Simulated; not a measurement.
# BeCo: further runs on the relaxed cell, part 2 of 2

The task, for BeCo: relax it again with other functionals.

DFT PBE, scalar-relativistic, plane waves, PAW. Earlier steps stand in the parts before. Steps at another level of theory say so in their titles or inputs.

## Step 4: The cell under PBE+D3(BJ)

The input, input.yaml:

```yaml
crystal:
  lattice:
    - [2.5928033935, 0.0, 0.0]
    - [0.0, 2.5928033935, 0.0]
    - [0.0, 0.0, 2.5928033935]
  atoms:
    - { symbol: Be, position: [0.0, 0.0, 0.0] }
    - { symbol: Co, position: [0.5, 0.5, 0.5], spin: 0.47 }
basis:
  ecutwfc: 420
kpoints:
  mp_grid: { grid: [16, 16, 16] }
hamiltonian:
  xc: pbe
  dispersion: d3bj
scf:
  occupations: { method: gaussian, width: 0.1 }
output:
  forces: true
  stress: true
  eigenvalues: true
  populations: true
magnetization:
  spin_polarized: true
relax:
  adjacent_minimum: "off"
  f_tol: 0.005
  max_steps: 50
  cell: { stress_tol: 0.05 }
```

On the command line:

```bash
dft run input.yaml --threads 1 --pin off --max-ram 2560MiB --backend cpu --events-out ev --progress --plain --runs-dir out
```

Log:

```text
Warning: RAYON_NUM_THREADS=1 ignored (pool sized by the plan → 1); use --threads N
Engine: dft, aarch64-unknown-linux-gnu
Pseudopotentials: kind: paw
Pseudopotential: Be, paw, valence charge 2, recommended cutoff 420 eV (normal), Be.paw
Pseudopotential: Co, paw, valence charge 17, recommended cutoff 420 eV (normal), Co.paw
Functional definition: PBE
  parameter kappa = 0.804
  parameter beta = 0.06672455060314922
  exchange = pbe_x(kappa = kappa, mu = beta*pi^2/3)
  correlation = pbe_c(beta = beta)
Crystal: 2 atoms, lattice volume = 17.430 Å³
Basis set: ecut = 420 eV, 341 PW (Γ), exchange–correlation on 36×36×36 points (8 copies of the dense FFT grid, shifted against one another)
Bands: 14, of which v1, the nominal top of the filled ones, is band 10 counted from 1 (9 counted from 0)
Symmetry: 48 space group operations
Space group: Pm-3m (ITA 221), of the structure as read, at distance tolerance 2.6e-5 Å
Magnetic group: BNS 221.92 (UNI 1594), of the structure as read, at distance tolerance 2.6e-5 Å
k-points: 165 of 4096
Non-local potential: Be, projectors of the file, l = 0: 2, l = 1: 2, l = 2: 1
Non-local potential: Co, projectors of the file, l = 0: 3, l = 1: 2, l = 2: 3, l = 3: 1
PAW form: soft (Blöchl's): semilocal exchange-correlation on the pseudo side does not see the compensation charge
PAW one-centre angular grid: Be, 110 points (default); XC on 64 Gauss nodes
PAW one-centre angular grid: Co, 590 points (default); XC on 64 Gauss nodes
Initial density: superposition of atomic densities (chi_scale 0.1, normalization cell)
Starting moments: Σ|m| = 0.47 μB on 1 of 2 sites
Initial wavefunctions: pseudopotential atomic-orbital guess
Functional: x = pbe(κ = 0.804, μ = 0.2195149727645171), c = pbe(β = 0.06672455060314922)
SCF iter   1: F=—  HF=-5220.517280 eV  |F-HF|=—  |Δ(HF+E_count)|=         —  Δρ=9.84e-2 (↑8.41e-2 ↓9.84e-2)  dr2=3.86e0  dr2_m=1.36e-2  M=0.475 μB ∫|m|=0.515 μB  β_m=0.30  ethr=3.10e-3  ⟨swp⟩=4.7  Hψ=22789  notcnv=0
Mixer restart at iter 1: flushing history
preconditioner: auto → none  [metal: Δε(μ)=0.003 eV  Ē_g=9.536 eV  σ=0.100 eV  W_gap=0.02  n_scr=6 (ndim 8)  ℏωp=29.5 eV  f_vac=0.000  D(μ)=2.16/eV (n_scr^D=26)  sad-step TF]
SCF iter   2: F=—  HF=-5219.145724 eV  |F-HF|=—  |Δ(HF+E_count)|=    1.37e0  Δρ=1.77e-2 (↑1.68e-2 ↓1.77e-2)  dr2=8.12e-2  dr2_m=1.93e-2  M=0.504 μB ∫|m|=0.547 μB  β_m=0.31  ethr=3.10e-3  ⟨swp⟩=2.5  Hψ=10966  notcnv=0  defer=58
SCF iter   3: F=—  HF=-5219.488023 eV  |F-HF|=—  |Δ(HF+E_count)|=         —  Δρ=2.85e-2 (↑2.85e-2 ↓6.21e-3)  dr2=5.73e-2  dr2_m=3.07e-2  M=0.542 μB ∫|m|=0.605 μB  β_m=0.31  ethr=4.27e-4  ⟨swp⟩=2.9  Hψ=8912  notcnv=0  defer=53
Mixer restart at iter 3: flushing history
SCF iter   4: F=—  HF=-5219.859310 eV  |F-HF|=—  |Δ(HF+E_count)|=   3.71e-1  Δρ=1.19e-2 (↑1.19e-2 ↓3.50e-3)  dr2=8.94e-3  dr2_m=6.03e-3  M=0.512 μB ∫|m|=0.579 μB  β_m=0.43  ethr=3.02e-4  ⟨swp⟩=2.9  Hψ=8963  notcnv=0  defer=53
SCF iter   5: F=—  HF=-5220.187800 eV  |F-HF|=—  |Δ(HF+E_count)|=   3.28e-1  Δρ=1.63e-2 (↑8.55e-3 ↓1.63e-2)  dr2=7.60e-2  dr2_m=2.85e-3  M=0.449 μB ∫|m|=0.522 μB  β_m=0.72  ethr=4.70e-5  ⟨swp⟩=2.0  Hψ=11234  notcnv=0  defer=58  recentre
SCF iter   6: F=—  HF=-5220.303521 eV  |F-HF|=—  |Δ(HF+E_count)|=   1.16e-1  Δρ=1.67e-2 (↑6.28e-3 ↓1.67e-2)  dr2=6.52e-2  dr2_m=4.89e-3  M=0.428 μB ∫|m|=0.502 μB  β_m=0.86  ethr=4.70e-5  ⟨swp⟩=2.0  Hψ=8017  notcnv=0  defer=61
SCF iter   7: F=—  HF=-5220.345563 eV  |F-HF|=—  |Δ(HF+E_count)|=   4.20e-2  Δρ=6.37e-3 (↑9.72e-4 ↓6.37e-3)  dr2=5.97e-3  dr2_m=1.52e-3  M=0.411 μB ∫|m|=0.483 μB  β_m=0.93  ethr=4.70e-5  ⟨swp⟩=2.0  Hψ=9669  notcnv=0  defer=63
SCF iter   8: F=—  HF=-5220.346529 eV  |F-HF|=—  |Δ(HF+E_count)|=   9.65e-4  Δρ=3.82e-3 (↑8.87e-4 ↓3.82e-3)  dr2=2.67e-3  dr2_m=3.89e-4  M=0.406 μB ∫|m|=0.477 μB  β_m=0.96  ethr=3.14e-5  ⟨swp⟩=1.0  Hψ=6341  notcnv=0  defer=64
SCF iter   9: F=—  HF=-5220.346765 eV  |F-HF|=—  |Δ(HF+E_count)|=   2.36e-4  Δρ=5.32e-4 (↑5.32e-4 ↓2.87e-4)  dr2=8.40e-5  dr2_m=2.54e-6  M=0.402 μB ∫|m|=0.471 μB  β_m=0.98  ethr=1.40e-5  ⟨swp⟩=2.1  Hψ=6145  notcnv=0  defer=63
SCF iter  10: F=—  HF=-5220.346765 eV  |F-HF|=—  |Δ(HF+E_count)|=   6.26e-8  Δρ=9.13e-5 (↑3.85e-5 ↓9.13e-5)  dr2=1.11e-6  dr2_m=1.65e-7  M=0.401 μB ∫|m|=0.470 μB  β_m=0.90  ethr=4.42e-7  ⟨swp⟩=2.1  Hψ=6055  notcnv=0  defer=63
SCF iter  11: F=—  HF=-5220.346765 eV  |F-HF|=—  |Δ(HF+E_count)|=   1.28e-7  Δρ=8.60e-6 (↑5.51e-6 ↓8.60e-6)  dr2=4.89e-9  dr2_m=2.73e-9  M=0.401 μB ∫|m|=0.470 μB  β_m=0.95  ethr=5.83e-9  ⟨swp⟩=2.4  Hψ=6378  notcnv=0  defer=63
SCF iter  12: F=-5220.346765 eV  HF=-5220.346765 eV  |F-HF|=1.98e-9  |Δ(HF+E_count)|=   2.26e-9  Δρ=2.75e-6 (↑2.75e-6 ↓1.54e-6)  dr2=2.07e-9  dr2_m=1.24e-10  M=0.401 μB ∫|m|=0.470 μB  ethr=2.58e-11  ⟨swp⟩=2.1  Hψ=14322  notcnv=0
SCF 1 converged in 12 iterations: F = -5220.346765 eV  dr2 = 2.07e-9
relax step   1: F+E_penalty+E_count = -5220.34676495 eV  Δ(F+E_penalty+E_count) = +0.000e0 eV  max|allowed force component| = 2.864e-28 eV/Å  Δτ_max = 0.0000 Å  P = -7.895 GPa  Ω = 17.430 Å³  (12 SCF iters, dr2 threshold 1.00e-7 eV, accepted)
[... 19 lines left out ...]
relax step   2: F+E_penalty+E_count = -5220.35974265 eV  Δ(F+E_penalty+E_count) = -1.298e-2 eV  max|allowed force component| = 5.423e-29 eV/Å  Δτ_max = 0.0000 Å  P = -4.149 GPa  Ω = 17.093 Å³  energy of the carried Pulay correction = +2.361e-4 eV  (11 SCF iters, dr2 threshold 2.00e-7 eV, accepted)
[... 15 lines left out ...]
relax step   3: F+E_penalty+E_count = -5220.36443074 eV  Δ(F+E_penalty+E_count) = -4.688e-3 eV  max|allowed force component| = 1.263e-28 eV/Å  Δτ_max = 0.0000 Å  P = +0.267 GPa  Ω = 16.735 Å³  energy of the carried Pulay correction = +4.923e-4 eV  (10 SCF iters, dr2 threshold 2.00e-7 eV, accepted)
[... 11 lines left out ...]
relax step   4: F+E_penalty+E_count = -5220.36443269 eV  Δ(F+E_penalty+E_count) = -1.952e-6 eV  max|allowed force component| = 4.234e-29 eV/Å  Δτ_max = 0.0000 Å  P = -0.005 GPa  Ω = 16.756 Å³  energy of the carried Pulay correction = +4.769e-4 eV  (7 SCF iters, dr2 threshold 1.79e-7 eV, accepted)
[... 13 lines left out ...]
relax step   5: F+E_penalty+E_count = -5220.36403869 eV  Δ(F+E_penalty+E_count) = +3.940e-4 eV  max|allowed force component| = 4.970e-29 eV/Å  Δτ_max = 0.0000 Å  P = -0.035 GPa  Ω = 16.756 Å³  stress off target by 3.46e-2 GPa  SCF on the basis re-selected at this cell (its energy is not comparable with the rows above)  (9 SCF iters)
basis re-selected at this cell: Δ(F+E_penalty+E_count) = +3.940e-4 eV, ΔP = -0.029 GPa vs the last step (what re-selecting the basis moved, of the pressure what is left beyond the Pulay correction that the steps carried, after the strain that the cell walked since its last selection, with what the two solves' SCF thresholds leave and, on support functions, any second-order correction that the steps lacked; it is no measure of the basis error at this ecutwfc). This SCF's stress stands 3.46e-2 GPa from its target on what of the cell is left free (relax.cell.stress_tol is 5.00e-2 GPa) and its largest allowed force component is 4.97e-29 eV/Å (relax.f_tol is 5.00e-3 eV/Å): within both
SCF converged after 9 iterations
Magnetization: 0.3781 μB (9.6891 up, 9.3109 down)
Absolute magnetization: 0.4375 μB (∫|ρ↑−ρ↓|, with the PAW one-centre terms)
Spin contamination: 0.0023 ħ² per cell (⟨S²⟩ above its minimum at these occupations)
Per-site moments (μB) at R_I (Å): [(-0.018078593049121718, 0.9141350413486815), (0.398143232094725, 0.9141350413486815)]
Free energy (F): -5220.364039 eV
Harris-Foulkes:  -5220.364039 eV  (|F-HF|=0.00e0)
Internal energy: -5220.355758 eV  (E = F + TS)
E sigma→0 (E₀):  -5220.359898 eV
Entropy (-TS):   -0.008281 eV (-4.140 meV/atom)
Fermi energy:    15.397067 eV
--- Per-component energies (eV) ---
  E_band       = -270.664853
  E_kinetic    = 480.096795
  E_local      = -3330.091958  (includes V_loc(G=0)·N_el)
  E_nonlocal   = 458.598636
  E_hartree    = 1420.533085
  E_xc         = -180.624149
  E_vxc        = -228.476972  (∫ρ·V_xc dr)
  E_paw        = -1575.528714  (= ΣΔE_a)
  E_vpaw       = -491.857637  (= ΣTr[D̂ρ^β])
  E_aug_tail   = 0.000102  (compensation charges beyond the density's cutoff)
  E_ewald      = -2492.476254
  E_disp       = -0.863301  (pairwise vdW)
  E_smearing   = -0.008281  (= −TS)
  E_closure    = -0.000000  (closes the sum)
  Σ components = -5220.364039   (vs F -5220.364039, Δ=0.00e0)
--- Forces (eV/Å), atoms counted from 1 ---
  atom   1  Be    -0.00000000     0.00000000    -0.00000000
  atom   2  Co    -0.00000000     0.00000000     0.00000000
  max |Σ_I F_I| component: 1.03e-28 eV/Å
--- Stress (GPa, compression-positive) ---
       -0.034589       0.000000      -0.000000
        0.000000      -0.034589      -0.000000
       -0.000000      -0.000000      -0.034589
  P = ⅓ Tr σ = -0.0346 GPa (-0.346 kbar)
--- Band table (eV; the first three rows and the last of 330) ---
  k-point 0 ↑: bands = ["-79.3409", "-42.5625", "-42.5625", "-42.5625", "5.5493", "12.4207", "12.4207", "15.1471", "15.1471", "15.1471", "23.2863", "23.2863", "23.2863", "30.9926"]
  k-point 1 ↑: bands = ["-79.3404", "-42.5677", "-42.5621", "-42.5621", "5.6315", "12.4317", "12.4395", "15.0872", "15.0872", "15.1511", "22.8189", "23.4248", "23.4248", "30.9943"]
  k-point 2 ↑: bands = ["-79.3390", "-42.5826", "-42.5608", "-42.5608", "5.8750", "12.4559", "12.4933", "14.9232", "14.9232", "15.1624", "21.7164", "23.8239", "23.8239", "30.9991"]
  k-point 164 ↓: bands = ["-78.8297", "-42.2091", "-42.2091", "-42.2091", "11.4040", "11.4040", "11.4040", "16.3440", "16.3440", "22.3153", "22.3153", "22.3153", "23.0747", "23.0747"]
--- Relaxed structure (4 steps of the walk, 4 accepted, 1 SCFs on fresh bases) ---
  F+E_penalty+E_count = -5220.36403869 eV   max|allowed force component| = 4.970e-29 eV/Å   (the final SCF, on the basis selected at the relaxed cell)
  cell:  # Å, volume = 16.7559 Å³
    - [2.558914483385848, 2.9691419975969883e-34, -5.135813185032629e-34]
    - [2.9691419975969883e-34, 2.558914483385848, 3.209883240645393e-35]
    - [-4.975319023000359e-34, 3.209883240645393e-35, 2.558914483385848]
  atoms:
    - { symbol: Be, position: [3.0949929029460136e-34, -3.0949929032487235e-36, -1.6889277883518218e-46] }
    - { symbol: Co, position: [0.5000000000000001, 0.5000000000000001, 0.5000000000000001] }
--- Löwdin populations: 2 sites ---
  site symbol       q [e]    m [muB]
     0     Be      1.0239    -0.0039
     1     Co     17.2342     0.4042
  spilling = 0.039048 (of n_electrons = 19.000000)
```

Wall time 40 s (1 thread of Arm Neoverse V1, shared host); peak memory 0.36 GiB.

Step by step:

| step | energy from step 1 (eV/cell) | largest force component (eV/Å) | pressure (GPa) | volume (Å³) |
| --- | --- | --- | --- | --- |
| 1 | 0.0000 | 0.0000 | -7.90 | 17.43 |
| 2 | -0.0130 | 0.0000 | -4.15 | 17.09 |
| 3 | -0.0177 | 0.0000 | 0.27 | 16.73 |
| 4 | -0.0177 | 0.0000 | -0.01 | 16.76 |
| 5 | -0.0173 | 0.0000 | -0.03 | 16.76 |

Step 1 is the start. Step 5 repeats the geometry before it on a plane-wave basis chosen anew for that cell, so its energy need not be comparable with the rows above.

|  | before | after | change |
| --- | --- | --- | --- |
| a (Å) | 2.593 | 2.559 | -1.3 % |
| b (Å) | 2.593 | 2.559 | -1.3 % |
| c (Å) | 2.593 | 2.559 | -1.3 % |
| volume (Å³/atom) | 8.72 | 8.38 | -3.9 % |
| shortest distance (Å) | 2.245 | 2.216 | -1.3 % |
| space group (0.01 Å) | Pm-3m | Pm-3m | same |

Forces and stress were held to the start's 48 operations: a distortion of lower symmetry was not tested.

By site:

```
atom  moment in the atom's sphere (μB)  Löwdin electrons
 Be1                             -0.02              1.02
 Co2                              0.40             17.23
```

The Löwdin counts miss 0.74 of the 19 electrons, which the atomic orbitals do not span, so they are no charges.

## Step 5: One structure, several functionals

Lengths are those of the vectors of the cell that was run.

```
functional  a (Å)  b (Å)  c (Å)  volume (Å³/atom)  against the listed cell  gap on the mesh (eV)
       PBE  2.593  2.593  2.593              8.72                   -1.5 %                  0.00
    PBEsol  2.566  2.566  2.566              8.45                   -4.5 %                  0.00
PBE+D3(BJ)  2.559  2.559  2.559              8.38                   -5.3 %                  0.00
```

## Step 6: What came out

The summary covers parts 1 to 2.

| quantity | value |
| --- | --- |
| step 3, run with occupations.method tetrahedron, width left out (against step 2) | +0.6 meV/atom |

What this shows: The volumes rise in the order PBE+D3(BJ), PBEsol, PBE, over 4.0 %. PBE comes nearest to the reported cell (-1.5 %), which holds thermal expansion that these runs lack.
